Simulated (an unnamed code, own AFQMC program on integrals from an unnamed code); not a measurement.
**ScNH₂ (singlet): AFQMC on the coupled-cluster ladder at distance Sc1–N2 = 3.469 Å, def2-SVP**

Aim: compute ScNH₂ (singlet) with auxiliary-field quantum Monte Carlo on the same integrals as coupled cluster, and set the energies side by side.

Computed with the unnamed code, Gaussian basis, and an in-house AFQMC program on its integrals; all values are calculated. Level: def2-SVP, frozen cores.

To be run: PBE (unrestricted); r2SCAN (unrestricted); PBE0 (unrestricted); B3LYP (unrestricted); wB97M-V (unrestricted); B2PLYP (unrestricted); CCSD(T) on RHF; CCSDT(Q) on RHF; Phaseless AFQMC, CISD trial on RHF; Phaseless AFQMC, single-determinant trial on RHF; UHF; CCSD(T) on UHF; CCSDT(Q) on UHF; Phaseless AFQMC, CISD trial on UHF; Phaseless AFQMC, single-determinant trial on UHF.

2 further runs of the same task are left out: 2 that didn't finish. Runs told in other sessions of the task aren't counted.

## 1. The geometry

The geometry derives from a PBE0/def2-TZVP stationary point (not a proven minimum). One bond is set to the value named and the two fragments are kept rigid.

4 atoms, charge 0, spin multiplicity 1.

Atoms are counted from 1 here; the program's logs count them from 0.

Bond lengths: N2–H3 1.013 Å, N2–H4 1.013 Å. Angles: H3–N2–H4 109.6°.

## 2. PBE (unrestricted)

in.yaml reads:

```yaml
crystal:
  periodic: [false, false, false]
  atoms:
    - {symbol: Sc, position_ang: [0.000000, 0.000000, 2.893652]}
    - {symbol: N, position_ang: [0.000000, 0.000000, -0.575347]}
    - {symbol: H, position_ang: [0.000000, 0.827858, -1.159153]}
    - {symbol: H, position_ang: [0.000000, -0.827858, -1.159153]}
basis:
  gaussian: {orbitals: def2-SVP}
magnetization: {spin_polarized: true, initial_magnetization: 0}
hamiltonian: {xc: {name: PBE}}
output: {orbitals: {seedname: orbitals}}
```

The run is started by

```sh
> dft run in.yaml --threads 1 --pin off --events-out ev --progress --plain --max-ram 1382MiB
```

The program printed, cut to the lines that bear on the results:

```text
Functional definition: PBE
  name "PBE"
  cite "Perdew, Burke & Ernzerhof, Phys. Rev. Lett. 77, 3865 (1996) doi:10.1103/PhysRevLett.77.3865"
  parent pbe
[...]
670 factors; their error is unknown
[...]
mean field -22205.92594531 eV, -816.0527267730 hartree, gradient 7.9e-6 eV, S^2 1.245594; 27 other end points of the search recorded, 0 dependent functions left out
reference -22205.92599402 eV, -816.0527285630 hartree; 15, 15 occupied and 40, 40 virtual orbitals, 670 factors
Total energy: -22205.92599402 eV, -816.0527285630 hartree
```

Run time: 62 s. Hardware: 1 thread of Intel Xeon 6975P-C (Granite Rapids), shared host.

From the report: ⟨S²⟩ of the determinant 1.246 (pure singlet: 0.00). The determinant of PBE (⟨S²⟩ 1.25) is far from a pure spin state, so its energy mixes those of several spin states; that is harmless only where they are near-degenerate.

## 3. r2SCAN (unrestricted)

Edit in.yaml of step 2 so:

```diff
@@ -10,3 +10,2 @@
 magnetization: {spin_polarized: true, initial_magnetization: 0}
-hamiltonian: {xc: {name: PBE}}
-output: {orbitals: {seedname: orbitals}}
+hamiltonian: {xc: {name: r2SCAN}}
```

Same command.

The program printed, cut to the lines that bear on the results:

```text
Functional definition: r2SCAN
  name "r2SCAN"
  cite "Furness, Kaplan, Ning, Perdew & Sun, J. Phys. Chem. Lett. 11, 8208 (2020) doi:10.1021/acs.jpclett.0c02405"
  cite "Furness, Kaplan, Ning, Perdew & Sun, J. Phys. Chem. Lett. 11, 9248 (2020) doi:10.1021/acs.jpclett.0c03077"
  parent r2scan
[...]
670 factors; their error is unknown
[...]
mean field -22212.05190162 eV, -816.2778515149 hartree, gradient 1.5e-6 eV, S^2 1.397817; 15 other end points of the search recorded, 0 dependent functions left out
reference -22212.05194079 eV, -816.2778529547 hartree; 15, 15 occupied and 40, 40 virtual orbitals, 670 factors
Total energy: -22212.05194079 eV, -816.2778529547 hartree
```

It took 1.7 min on 1 thread of Intel Xeon 6975P-C (Granite Rapids), shared host.

From the report: ⟨S²⟩ of the determinant 1.398 (pure singlet: 0.00). The determinant of r2SCAN (⟨S²⟩ 1.40) is far from a pure spin state, so its energy mixes those of several spin states; that is harmless only where they are near-degenerate.

## 4. PBE0 (unrestricted)

Edit in.yaml of step 3 so:

```diff
@@ -10,2 +10,3 @@
 magnetization: {spin_polarized: true, initial_magnetization: 0}
-hamiltonian: {xc: {name: r2SCAN}}
+hamiltonian: {xc: {name: PBE0}}
+output: {orbitals: {seedname: orbitals}}
```

The command is unchanged.

The program printed, cut to the lines that bear on the results:

```text
Functional definition: PBE0
  name "PBE0"
  cite "Adamo & Barone, J. Chem. Phys. 110, 6158 (1999) doi:10.1063/1.478522"
  cite "Perdew, Burke & Ernzerhof, Phys. Rev. Lett. 77, 3865 (1996) doi:10.1103/PhysRevLett.77.3865"
  parent pbe
[...]
598 factors; integrals over basis functions are off by at most 4.8e-4 eV
[...]
mean field -22206.95682598 eV, -816.0906109387 hartree, gradient 7.0e-6 eV, S^2 1.070207; 26 other end points of the search recorded, 0 dependent functions left out
reference -22206.95686362 eV, -816.0906123219 hartree; 15, 15 occupied and 40, 40 virtual orbitals, 598 factors
Total energy: -22206.95686362 eV, -816.0906123219 hartree
```

Run time: 54 s. Hardware: 1 thread of Intel Xeon 6975P-C (Granite Rapids), shared host.

From the report: ⟨S²⟩ of the determinant 1.070 (pure singlet: 0.00). The determinant of PBE0 (⟨S²⟩ 1.07) is far from a pure spin state, so its energy mixes those of several spin states; that is harmless only where they are near-degenerate.

## 5. B3LYP (unrestricted)

Edit in.yaml of step 4 so:

```diff
@@ -10,3 +10,2 @@
 magnetization: {spin_polarized: true, initial_magnetization: 0}
-hamiltonian: {xc: {name: PBE0}}
-output: {orbitals: {seedname: orbitals}}
+hamiltonian: {xc: {name: B3LYP}}
```

Launched as before.

The program printed, cut to the lines that bear on the results:

```text
Functional definition: B3LYP
  name "B3LYP"
  cite "Stephens, Devlin, Chabalowski & Frisch, J. Phys. Chem. 98, 11623 (1994) doi:10.1021/j100096a001"
  cite "Becke, Phys. Rev. A 38, 3098 (1988) doi:10.1103/PhysRevA.38.3098"
  cite "Lee, Yang & Parr, Phys. Rev. B 37, 785 (1988) doi:10.1103/PhysRevB.37.785"
  cite "Vosko, Wilk & Nusair, Can. J. Phys. 58, 1200 (1980) doi:10.1139/p80-159"
[...]
598 factors; integrals over basis functions are off by at most 4.8e-4 eV
[...]
mean field -22214.49906639 eV, -816.3677831617 hartree, gradient 4.9e-6 eV, S^2 1.028413; 27 other end points of the search recorded, 0 dependent functions left out
reference -22214.49929642 eV, -816.3677916149 hartree; 15, 15 occupied and 40, 40 virtual orbitals, 598 factors
Total energy: -22214.49929642 eV, -816.3677916149 hartree
```

Run time: 61 s. Hardware: 1 thread of Intel Xeon 6975P-C (Granite Rapids), shared host.

From the report: ⟨S²⟩ of the determinant 1.028 (pure singlet: 0.00). The determinant of B3LYP (⟨S²⟩ 1.03) is far from a pure spin state, so its energy mixes those of several spin states; that is harmless only where they are near-degenerate.

## 6. wB97M-V (unrestricted)

Edit in.yaml of step 5 so:

```diff
@@ -10,2 +10,3 @@
 magnetization: {spin_polarized: true, initial_magnetization: 0}
-hamiltonian: {xc: {name: B3LYP}}
+hamiltonian: {xc: {name: wB97M-V}}
+output: {orbitals: {seedname: orbitals}}
```

The command is unchanged.

The program printed, cut to the lines that bear on the results:

```text
Functional definition: wB97M-V
  name "wB97M-V"
  cite "Mardirossian & Head-Gordon, J. Chem. Phys. 144, 214110 (2016) doi:10.1063/1.4952647"
  cite "Becke, J. Chem. Phys. 107, 8554 (1997) doi:10.1063/1.475007"
  cite "Vydrov & Van Voorhis, J. Chem. Phys. 133, 244103 (2010) doi:10.1063/1.3521275"
  # Of w^i u^j: cxij and so on, Table III.
[...]
  gx(w, u) = 1 - cx + cx01*u + cx10*w
  gss(w, u) = css00 + css04*u^4 + css10*w + css20*w^2 + css43*w^4*u^3
  gos(w, u) = cos00 + cos10*w + (cos20 + cos21*u)*w^2 + (cos60 + cos61*u)*w^6
[...]
      + integral(e_c_pw_mod_opposite_spin*gos(b97_w_opposite, b97_u_opposite)) + vv10(b, c)
598 factors; integrals over basis functions are off by at most 4.8e-4 eV
142 factors; integrals over basis functions are off by at most 3.7e-5 eV
[...]
mean field -22212.06299670 eV, -816.2782592518 hartree, gradient 5.6e-6 eV, S^2 1.011254; 14 other end points of the search recorded, 0 dependent functions left out
reference -22212.06305242 eV, -816.2782612994 hartree; 15, 15 occupied and 40, 40 virtual orbitals, 598 factors
Total energy: -22212.06305242 eV, -816.2782612994 hartree
```

Wall time 3.4 min (1 thread of Intel Xeon 6975P-C (Granite Rapids), shared host); peak memory 0.34 GiB.

From the report: ⟨S²⟩ of the determinant 1.011 (pure singlet: 0.00). The determinant of wB97M-V (⟨S²⟩ 1.01) is far from a pure spin state, so its energy mixes those of several spin states; that is harmless only where they are near-degenerate.

## 7. B2PLYP (unrestricted)

Edit in.yaml of step 6 so:

```diff
@@ -10,3 +10,3 @@
 magnetization: {spin_polarized: true, initial_magnetization: 0}
-hamiltonian: {xc: {name: wB97M-V}}
-output: {orbitals: {seedname: orbitals}}
+hamiltonian: {xc: {name: B2PLYP}}
+correlation: {electrons: outside_noble_gas}
```

The command is unchanged.

The program printed, cut to the lines that bear on the results:

```text
Functional definition: B2PLYP
  name "B2PLYP"
  cite "Grimme, J. Chem. Phys. 124, 034108 (2006) doi:10.1063/1.2148954"
  cite "Becke, Phys. Rev. A 38, 3098 (1988) doi:10.1103/PhysRevA.38.3098"
  cite "Lee, Yang & Parr, Phys. Rev. B 37, 785 (1988) doi:10.1103/PhysRevB.37.785"
[...]
598 factors; integrals over basis functions are off by at most 4.8e-4 eV
[...]
mean field -22204.65631060 eV, -816.0060685579 hartree, gradient 2.1e-11 eV, S^2 1.020742; 14 other end points of the search recorded, 0 dependent functions left out
10 core orbitals not correlated: weight in the atoms' cores, before any rotation towards them, 1.000 or more for the frozen orbitals, at most 0.000 for the correlated occupied ones
reference -22204.65645269 eV, -816.0060737796 hartree; 5, 5 occupied and 40, 40 virtual orbitals, 598 factors
second order -5.60201715 eV of doubles, -0.00000000 eV of singles
Total energy: -22206.16899732 eV, -816.0616587695 hartree
```

Run time: 69 s. Hardware: 1 thread of Intel Xeon 6975P-C (Granite Rapids), shared host.

From the report: ⟨S²⟩ of the determinant 1.021 (pure singlet: 0.00). The determinant of B2PLYP (⟨S²⟩ 1.02) is far from a pure spin state, so its energy mixes those of several spin states; that is harmless only where they are near-degenerate.

## 8. CCSD(T) on RHF

Edit in.yaml of step 7 so:

```diff
@@ -9,4 +9,3 @@
   gaussian: {orbitals: def2-SVP}
-magnetization: {spin_polarized: true, initial_magnetization: 0}
-hamiltonian: {xc: {name: B2PLYP}}
-correlation: {electrons: outside_noble_gas}
+magnetization: {spin_polarized: false}
+correlation: {method: ccsd_t, electrons: outside_noble_gas, hamiltonian_folder: ham}
```

Same command.

The program printed, cut to the lines that bear on the results:

```text
Functional definition: HF
  name "HF"
  cite "Fock, Z. Phys. 61, 126 (1930) doi:10.1007/BF01340294"
  parent pbe
[...]
598 factors; integrals over basis functions are off by at most 4.8e-4 eV
[...]
mean field -22177.82528661 eV, -815.0200466132 hartree, gradient 1.8e-6 eV, S^2 0.000000; 18 other end points of the search recorded, 0 dependent functions left out; unrestricted orbitals would lower it
[...]
determinant -22177.82528661 eV, -815.0200466132 hartree, with singles and doubles -22184.82730645 eV, -815.2773660958 hartree
determinant -22176.45754069 eV, -814.9697828774 hartree, with singles and doubles -22182.72285212 eV, -815.2000288259 hartree
determinant -22176.45716238 eV, -814.9697689751 hartree, with singles and doubles -22182.72415106 eV, -815.2000765611 hartree
determinant -22176.22351051 eV, -814.9611824270 hartree, with singles and doubles -22182.68198900 eV, -815.1985271337 hartree
determinant -22176.19258779 eV, -814.9600460380 hartree, with singles and doubles -22182.65397882 eV, -815.1974977789 hartree
unrestricted determinant -22181.33976868 eV, -815.1492014469 hartree, S^2 1.0231
10 core orbitals not correlated: weight in the atoms' cores, before any rotation towards them, 1.000 or more for the frozen orbitals, at most 0.000 for the correlated occupied ones
reference -22177.82528661 eV, -815.0200466132 hartree; 5, 5 occupied and 40, 40 virtual orbitals, 598 factors
second order -6.03243592 eV of doubles, -0.00000000 eV of singles
cycle   1  -7.00605663 eV  change   -4.0e-3 eV  update   1.9e-2
[...]
cycle  41  -7.04093466 eV  change    1.2e-5 eV  update   1.1e-5
perturbative correction -0.42872068 eV, -0.0157551945 hartree
WARN: in the space of 8 natural orbitals, full CI finds another state of this spin 0.701 eV below this run's state, or below the method's energy where it doesn't find this run's state
Total energy: -22185.29494196 eV, -815.2945513838 hartree
```

Run time: 11 s. Hardware: 1 thread of Intel Xeon 6975P-C (Granite Rapids), shared host.

From the report: correlation -7.4697 eV; T1 0.072; largest double amplitude 0.29. The report marks this result as in doubt.

This run also writes the integrals to the folder ham.

## 9. CCSDT(Q) on RHF

Edit in.yaml of step 8 so:

```diff
@@ -10,2 +10,2 @@
 magnetization: {spin_polarized: false}
-correlation: {method: ccsd_t, electrons: outside_noble_gas, hamiltonian_folder: ham}
+correlation: {method: ccsdt_q, electrons: outside_noble_gas}
```

Same command.

The program printed, cut to the lines that bear on the results:

```text
Functional definition: HF
  name "HF"
  cite "Fock, Z. Phys. 61, 126 (1930) doi:10.1007/BF01340294"
  parent pbe
[...]
1034 factors; integrals over basis functions are off by at most 1.5e-7 eV
[...]
mean field -22177.82533715 eV, -815.0200484704 hartree, gradient 1.5e-6 eV, S^2 0.000000; 19 other end points of the search recorded, 0 dependent functions left out; unrestricted orbitals would lower it
[...]
determinant -22177.82533715 eV, -815.0200484704 hartree, with singles and doubles -22184.82739240 eV, -815.2773692547 hartree
determinant -22176.45756510 eV, -814.9697837745 hartree, with singles and doubles -22182.72290152 eV, -815.2000306414 hartree
determinant -22176.45718855 eV, -814.9697699367 hartree, with singles and doubles -22182.72418924 eV, -815.2000779640 hartree
determinant -22176.22355910 eV, -814.9611842126 hartree, with singles and doubles -22182.68205609 eV, -815.1985295995 hartree
determinant -22176.19265580 eV, -814.9600485372 hartree, with singles and doubles -22182.65404579 eV, -815.1975002398 hartree
unrestricted determinant -22181.33980084 eV, -815.1492026289 hartree, S^2 1.0231
10 core orbitals not correlated: weight in the atoms' cores, before any rotation towards them, 1.000 or more for the frozen orbitals, at most 0.000 for the correlated occupied ones
reference -22177.82533715 eV, -815.0200484704 hartree; 5, 5 occupied and 40, 40 virtual orbitals, 1034 factors
second order -6.03250969 eV of doubles, -0.00000000 eV of singles
cycle   1  -6.31931075 eV  change   -2.9e-1 eV  update   1.6e-1
[...]
cycle 188  -7.45696674 eV  change    4.0e-7 eV  update   6.7e-7
perturbative correction -0.26756796 eV, -0.0098329412 hartree
WARN: in the space of 8 natural orbitals, full CI finds another state of this spin 0.802 eV below this run's state, or below the method's energy where it doesn't find this run's state
Total energy: -22185.54987186 eV, -815.3039198849 hartree
```

It took 57 s on 1 thread of Intel Xeon 6975P-C (Granite Rapids), shared host; peak memory 0.38 GiB.

From the report: correlation -7.7245 eV; T1 0.108; largest double amplitude 0.46. The report marks this result as in doubt.

## 10. Phaseless AFQMC, CISD trial on RHF

It reads the integrals that the CCSD(T) run on this determinant wrote.

The run is started by

```sh
> afqmc ham --method phaseless --trial cisd --walkers 60 --populations 1 --least-time 40 --time-step 0.005 --steps-per-block 50 --equilibration-blocks 40 --max-blocks 300 --target-error 0.00076 --factor-cut 1e-05 --seed 3677 --release-times 0.24,0.6,1.2,2,3,4.2 --release-step 0.04 --release-every 4 --taylor-order 6
```

The program printed:

```text
orbitals 45  electrons 5 5  factors 352 of 598
reference energy -815.02004661 Eh
CCSD correlation -0.25875043 Eh in 55 cycles, weight of the determinant in the CISD state 0.6891
energy of the start -815.278797 Eh
 block  time / (1/Eh)  mean weight  energy / Eh
     1     0.250  0.9990  -815.275160
     2     0.500  0.9997  -815.278961
     3     0.750  1.0024  -815.303138
     4     1.000  1.0021  -815.287273
     5     1.250  1.0000  -815.281965
     6     1.500  1.0014  -815.285979
     7     1.750  0.9986  -815.283767
     8     2.000  0.9997  -815.286861
     9     2.250  0.9981  -815.284882
    10     2.500  0.9997  -815.290981
    17     4.250  0.9979  -815.292702
    25     6.250  1.0018  -815.281128
    33     8.250  1.0011  -815.288279
    41    10.250  0.9986  -815.305694
    49    12.250  1.0001  -815.303508
    57    14.250  1.0003  -815.308727
    65    16.250  1.0024  -815.289787
    73    18.250  0.9987  -815.288691
    81    20.250  0.9975  -815.283246
    89    22.250  1.0022  -815.284292
    97    24.250  0.9984  -815.288455
   105    26.250  1.0000  -815.272155
   113    28.250  0.9989  -815.276018
   121    30.250  1.0019  -815.284710
   129    32.250  0.9996  -815.287188
   137    34.250  0.9995  -815.292315
   145    36.250  0.9987  -815.285803
   153    38.250  0.9955  -815.300061
   161    40.250  1.0041  -815.284516
   169    42.250  1.0040  -815.303720
   177    44.250  1.0012  -815.305817
   185    46.250  1.0016  -815.319320
   193    48.250  1.0000  -815.310988
   201    50.250  1.0005  -815.282640
   209    52.250  1.0036  -815.293561
   217    54.250  0.9975  -815.286309
   225    56.250  1.0006  -815.285497
   233    58.250  1.0003  -815.308491
   241    60.250  0.9983  -815.306816
   249    62.250  0.9970  -815.356544
   257    64.250  0.9989  -815.309444
   265    66.250  1.0011  -815.292229
   273    68.250  1.0058  -815.296825
   281    70.250  0.9984  -815.278269
   289    72.250  1.0012  -815.255306
   297    74.250  1.0053  -815.330813
   305    76.250  1.0020  -815.280656
   313    78.250  1.0041  -815.275726
   321    80.250  0.9974  -815.291486
   329    82.250  1.0013  -815.271594
   337    84.250  0.9995  -815.279499
blocks merged  error / Eh  count
     1  0.001120  300
     2  0.001426  150
     4  0.001697  75
     8  0.002063  37
    16  0.002671  18
    32  0.002857  9
released: time / (1/Eh)  energy / Eh  error  mean overlap
  0.24  -815.294970  0.003344  1.0089
  0.60  -815.292185  0.003628  1.0458
  1.20  -815.292631  0.008205  1.0648
  2.00  -815.338522  0.021302  0.9382
  3.00  -815.300053  0.051244  1.0401
  4.20  -815.313906  0.243432  1.0792
energy -815.296486 +/- 0.002671 Eh
```

Energy -22185.3476 ± 0.0727 eV. The run doesn't count as converged. Caveats: constraint bias not in the error; error not settled; error above the target; lower state.

## 11. Phaseless AFQMC, single-determinant trial on RHF

It reads the integrals that the CCSD(T) run on this determinant wrote.

The run is started by

```sh
> afqmc ham --method phaseless --trial hf --walkers 120 --populations 1 --least-time 40 --time-step 0.005 --steps-per-block 20 --equilibration-blocks 160 --max-blocks 600 --target-error 0.00228 --factor-cut 1e-05 --seed 1838 --taylor-order 6
```

The program printed:

```text
orbitals 45  electrons 5 5  factors 352 of 598
reference energy -815.02004661 Eh
CCSD correlation -0.25875043 Eh in 55 cycles, weight of the determinant in the CISD state 0.6891
energy of the start -815.020046 Eh
 block  time / (1/Eh)  mean weight  energy / Eh
     1     0.100  1.0001  -815.080911
     2     0.200  1.0027  -815.138327
     3     0.300  1.0008  -815.160037
     4     0.400  1.0001  -815.180661
     5     0.500  1.0001  -815.194104
     6     0.600  1.0028  -815.195293
     7     0.700  1.0001  -815.211825
     8     0.800  1.0022  -815.216183
     9     0.900  1.0003  -815.218864
    10     1.000  1.0009  -815.228454
    20     2.000  0.9984  -815.249518
    39     3.900  0.9986  -815.274443
    58     5.800  0.9998  -815.297355
    77     7.700  1.0004  -815.308992
    96     9.600  1.0008  -815.274015
   115    11.500  0.9999  -815.328277
   134    13.400  1.0022  -815.307267
   153    15.300  1.0024  -815.321456
   172    17.200  1.0030  -815.343190
   191    19.100  0.9990  -815.289036
   210    21.000  1.0005  -815.273643
   229    22.900  0.9962  -815.293658
   248    24.800  1.0011  -815.286811
   267    26.700  1.0009  -815.280606
   286    28.600  1.0013  -815.279635
   305    30.500  1.0003  -815.326839
   324    32.400  1.0009  -815.275526
   343    34.300  1.0023  -815.296237
   362    36.200  1.0004  -815.258334
   381    38.100  0.9998  -815.252283
   400    40.000  1.0020  -815.285204
   419    41.900  0.9998  -815.326126
   438    43.800  1.0014  -815.286499
   457    45.700  1.0068  -815.379132
   476    47.600  0.9991  -815.321009
   495    49.500  1.0002  -815.252330
   514    51.400  0.9985  -815.246097
   533    53.300  1.0025  -815.349997
   552    55.200  0.9996  -815.288265
   571    57.100  1.0003  -815.302969
   590    59.000  1.0021  -815.343704
   609    60.900  1.0001  -815.300205
   628    62.800  0.9986  -815.387600
   647    64.700  0.9997  -815.294400
   666    66.600  0.9965  -815.265436
   685    68.500  1.0004  -815.329554
   704    70.400  0.9970  -815.202910
   723    72.300  1.0025  -815.394150
   742    74.200  0.9990  -815.279776
blocks merged  error / Eh  count
     1  0.001736  600
     2  0.002213  300
     4  0.002684  150
     8  0.003053  75
    16  0.003596  37
    32  0.003787  18
    64  0.004287  9
energy -815.298852 +/- 0.003787 Eh
```

Energy -22185.4120 ± 0.1030 eV. Caveats: constraint bias not in the error; error above the target; lower state.

(Part 1 of 2 ends here.)
